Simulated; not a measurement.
# Ga2O3: Cl on a O site

What does Cl on a O site do to the electrons of Ga2O3? The defect is relaxed in a supercell and its densities are compared with the perfect crystal's.

Program: an electronic-structure code. Level of theory: DFT PBE, scalar-relativistic, plane waves, PAW. These are calculated values, not measurements.

### 1 The starting structure

Symmetry: R-3c, No. 167, trigonal system. The conventional cell has a = 4.997 Å, b = 4.997 Å, c = 13.451 Å, α = 90.00°, β = 90.00°, γ = 120.00°. Ga (site symmetry 3) has 6 O at 1.93 to 2.08 Å as nearest neighbours. O (site symmetry 2) is surrounded by 4 Ga at 1.93 to 2.08 Å.

Coordinates:

```xyz
40
Lattice="-4.9974 -2.8852 4.4836 4.9974 -2.8852 4.4836 0.0000 5.7705 4.4836" Properties=species:S:1:pos:R:3 pbc="T T T"
Ga   -2.4987   -1.4426    7.0246
Ga    2.4987   -1.4426    7.0246
Ga    0.0000    2.8852    7.0246
Ga    0.0000    0.0000   11.5082
Ga   -2.4987   -1.4426    4.1842
Ga    2.4987   -1.4426    4.1842
Ga    0.0000    2.8852    4.1842
Ga    0.0000    0.0000    8.6678
Ga    0.0000    0.0000    1.9425
Ga    0.0000   -2.8852    6.4260
Ga   -2.4987    1.4426    6.4260
Ga    2.4987    1.4426    6.4260
Ga    0.0000    0.0000    4.7829
Ga    0.0000   -2.8852    9.2664
Ga   -2.4987    1.4426    9.2664
Ga    2.4987    1.4426    9.2664
O    -1.7412   -2.7547    5.6044
O     3.2562   -2.7547    5.6044
O     0.7575    1.5732    5.6044
O     0.7575   -1.3121   10.0880
O    -4.0138   -1.4426    5.6044
O     0.9836   -1.4426    5.6044
O    -1.5151    2.8852    5.6044
O    -1.5151    0.0000   10.0880
O    -1.7412   -0.1306    5.6044
O     3.2562   -0.1306    5.6044
O     0.7575    4.1973    5.6044
O     0.7575    1.3121   10.0880
O    -0.7575    1.3121    3.3627
O    -0.7575   -1.5732    7.8462
O    -3.2562    2.7547    7.8462
O     1.7412    2.7547    7.8462
O    -0.7575   -1.3121    3.3627
O    -0.7575   -4.1973    7.8462
O    -3.2562    0.1306    7.8462
O     1.7412    0.1306    7.8462
O     1.5151    0.0000    3.3627
O     1.5151   -2.8852    7.8462
O    -0.9836    1.4426    7.8462
O     4.0138    1.4426    7.8462
```

The runs take a perfect supercell of 40 atoms; the defect goes to fractional position (0.750, 0.402, 0.098).

### 2 The perfect supercell

File input.yaml:

```yaml
crystal:
  lattice:
    - [-4.997398, -2.885249, 4.48355]
    - [4.997398, -2.885249, 4.48355]
    - [0.0, 5.770499, 4.48355]
  atoms:
    - { symbol: Ga, position: [0.855586, 0.355586, 0.355586] }
    - { symbol: Ga, position: [0.355586, 0.855586, 0.355586] }
    - { symbol: Ga, position: [0.355586, 0.355586, 0.855586] }
    - { symbol: Ga, position: [0.855586, 0.855586, 0.855586] }
    - { symbol: Ga, position: [0.644414, 0.144414, 0.144414] }
    - { symbol: Ga, position: [0.144414, 0.644414, 0.144414] }
    - { symbol: Ga, position: [0.144414, 0.144414, 0.644414] }
    - { symbol: Ga, position: [0.644414, 0.644414, 0.644414] }
    - { symbol: Ga, position: [0.144414, 0.144414, 0.144414] }
    - { symbol: Ga, position: [0.644414, 0.644414, 0.144414] }
    - { symbol: Ga, position: [0.644414, 0.144414, 0.644414] }
    - { symbol: Ga, position: [0.144414, 0.644414, 0.644414] }
    - { symbol: Ga, position: [0.355586, 0.355586, 0.355586] }
    - { symbol: Ga, position: [0.855586, 0.855586, 0.355586] }
    - { symbol: Ga, position: [0.855586, 0.355586, 0.855586] }
    - { symbol: Ga, position: [0.355586, 0.855586, 0.855586] }
    - { symbol: O, position: [0.75, 0.401584, 0.098416] }
    - { symbol: O, position: [0.25, 0.901584, 0.098416] }
    - { symbol: O, position: [0.25, 0.401584, 0.598416] }
    - { symbol: O, position: [0.75, 0.901584, 0.598416] }
    - { symbol: O, position: [0.901584, 0.098416, 0.25] }
    - { symbol: O, position: [0.401584, 0.598416, 0.25] }
    - { symbol: O, position: [0.401584, 0.098416, 0.75] }
    - { symbol: O, position: [0.901584, 0.598416, 0.75] }
    - { symbol: O, position: [0.598416, 0.25, 0.401584] }
    - { symbol: O, position: [0.098416, 0.75, 0.401584] }
    - { symbol: O, position: [0.098416, 0.25, 0.901584] }
    - { symbol: O, position: [0.598416, 0.75, 0.901584] }
    - { symbol: O, position: [0.25, 0.098416, 0.401584] }
    - { symbol: O, position: [0.75, 0.598416, 0.401584] }
    - { symbol: O, position: [0.75, 0.098416, 0.901584] }
    - { symbol: O, position: [0.25, 0.598416, 0.901584] }
    - { symbol: O, position: [0.401584, 0.25, 0.098416] }
    - { symbol: O, position: [0.901584, 0.75, 0.098416] }
    - { symbol: O, position: [0.901584, 0.25, 0.598416] }
    - { symbol: O, position: [0.401584, 0.75, 0.598416] }
    - { symbol: O, position: [0.098416, 0.401584, 0.25] }
    - { symbol: O, position: [0.598416, 0.901584, 0.25] }
    - { symbol: O, position: [0.598416, 0.401584, 0.75] }
    - { symbol: O, position: [0.098416, 0.901584, 0.75] }
basis:
  ecutwfc: 420
  fft_grid_basis: typed
kpoints:
  mp_grid: { grid: [3, 3, 3] }
hamiltonian:
  xc: pbe
  pseudopotentials: { kind: paw }
scf:
  occupations: { method: gaussian, width: 0.05 }
output:
  forces: true
  stress: false
  eigenvalues: true
  bader: false
  write_density: true
  volumetric_format: npy
```

The run is started by

```bash
$ dft run input.yaml --threads 4 --pin off --max-ram 10240MiB --backend cpu --events-out ev --progress --plain --runs-dir out
```

The program printed (excerpt; [...] marks lines left out):

```text
Warning: RAYON_NUM_THREADS=4 ignored (pool sized by the plan → 4); use --threads N
[...]
Pseudopotentials: kind: paw
Pseudopotential: Ga, paw, valence charge 13, recommended cutoff 420 eV (normal), Ga.paw
Pseudopotential: O, paw, valence charge 6, recommended cutoff 420 eV (normal), O.paw
Functional definition: PBE
[...]
Crystal: 40 atoms, lattice volume = 387.883 Å³
Basis set: ecut = 420 eV, 7599 PW (Γ), exchange–correlation on 100×100×100 points (8 copies of the dense FFT grid, shifted against one another)
Bands: 216, of which v1, the nominal top of the filled ones, is band 176 counted from 1 (175 counted from 0)
Symmetry: 48 space group operations
Space group: R-3c (ITA 167), of the structure as read, at distance tolerance 7.3e-5 Å
[...]
SCF iter   7: F=-74158.905160 eV  HF=-74158.905160 eV  |F-HF|=2.66e-9  |Δ(HF+E_count)|=   2.82e-8  Δρ=1.32e-6  dr2=6.91e-9  ethr=2.84e-11  ⟨swp⟩=9.8  Hψ=5176  notcnv=0
[...]
SCF converged after 7 iterations
Free energy (F): -74158.905160 eV
[...]
E sigma→0 (E₀):  -74158.905160 eV
Fermi energy:    10.543524 eV
[...]
--- Forces (eV/Å), atoms counted from 1 ---
  atom   1  Ga     0.00000000     0.00000000     0.04683772
  atom   2  Ga     0.00000000     0.00000000     0.04683772
  atom   3  Ga     0.00000000     0.00000000     0.04683772
  atom   4  Ga     0.00000000     0.00000000     0.04683772
  atom   5  Ga     0.00000000    -0.00000000    -0.04683772
  atom   6  Ga     0.00000000    -0.00000000    -0.04683772
  atom   7  Ga     0.00000000    -0.00000000    -0.04683772
  atom   8  Ga     0.00000000    -0.00000000    -0.04683772
[...]
--- Band table (eV; the first three rows and the last of 6) ---
[...]
```

It took 9.7 s on 4 threads of Intel Xeon Platinum 8259CL at 2.50GHz (Skylake/Cascade Lake), shared host; peak memory 2 GiB.

[end of part 1 of 4]
